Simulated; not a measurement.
# TaHO (singlet): trial inputs and their diagnosis at distance Ta1–O2 = 3.401 Å

2 inputs are run for TaHO (singlet) as typed; the log has to tell whether the result can be used and what must change.

Computed with an electronic-structure code, Gaussian basis. Level: the settings change from run to run.

32 further runs of the same task are left out: 10 for a known fault of the program, 3 for a mislabelled method, 14 that didn't finish, 5 set aside as unsound or not needed.

## 1. The system

The geometry derives from a PBE0/def2-TZVP stationary point (not a proven minimum). One bond is set to the value named and the two fragments are kept rigid. No spin-orbit coupling is included. Elements past krypton take def2 core potentials.

3 atoms, charge 0, spin multiplicity 1.

Atoms are counted from 1 here; the program's logs count them from 0.

Bond lengths: O2–H3 0.954 Å.

Geometry (Å):

```xyz
3

Ta    0.0000    0.0000    2.5852
O     0.0000    0.0000   -0.8158
H     0.0000    0.0000   -1.7694
```

## 2. Input 1

in.yaml reads:

```yaml
crystal:
  periodic: [false, false, false]
  atoms:
    - {symbol: Ta, position_ang: [0.000000, 0.000000, 2.585200]}
    - {symbol: O, position_ang: [0.000000, 0.000000, -0.815800]}
    - {symbol: H, position_ang: [0.000000, 0.000000, -1.769400]}
basis:
  gaussian: {orbitals: def2-SVPD}
magnetization: {spin_polarized: false}
correlation: {method: sc_nevpt2, electrons: outside_noble_gas, diis_vectors: 1}
```

Run with:

```
$ dft run in.yaml --threads 1 --pin off --events-out ev --progress --plain --max-ram 2393MiB
```

The log of the run:

```text
Error: "diis_vectors" apply only to coupled cluster; leave them out
```

Run time: 0.03 s. Hardware: 1 thread of Intel Xeon 6975P-C, shared host.

Diagnosis: The run was refused. It says: «"diis_vectors" apply only to coupled cluster».

## 3. Input 2

in.yaml reads:

```yaml
crystal:
  periodic: [false, false, false]
  atoms:
    - {symbol: Ta, position_ang: [0.000000, 0.000000, 2.585200]}
    - {symbol: O, position_ang: [0.000000, 0.000000, -0.815800]}
    - {symbol: H, position_ang: [0.000000, 0.000000, -1.769400]}
basis:
  gaussian: {orbitals: def2-SVP}
magnetization: {spin_polarized: false}
correlation: {method: ccsd_t, frozen_orbitals: {Ta: 20}}
```

Launched as before.

The log of the run:

```text
Functional definition: HF
  name "HF"
  cite "Fock, Z. Phys. 61, 126 (1930) doi:10.1007/BF01340294"
  parent pbe
  exchange = exact_x
  correlation = 0
Error: "frozen_orbitals" has no count for O
```

Wall time 0.06 s (1 thread of Intel Xeon 6975P-C, shared host).

What is wrong: The run was refused. The frozen-orbital counts are incomplete or too large. Cure: leave frozen_orbitals out, or give each element a count that its core has.

## 4. How the runs ended

```tsv
input	level	ended	cause	time
1	'sc_nevpt2'/def2-SVPD	refused	"diis_vectors" apply only to coupled cluster	0.03 s
2	CCSD(T) on RHF/def2-SVP	refused	the frozen-orbital counts are incomplete or too large	0.06 s
```

2 refused.
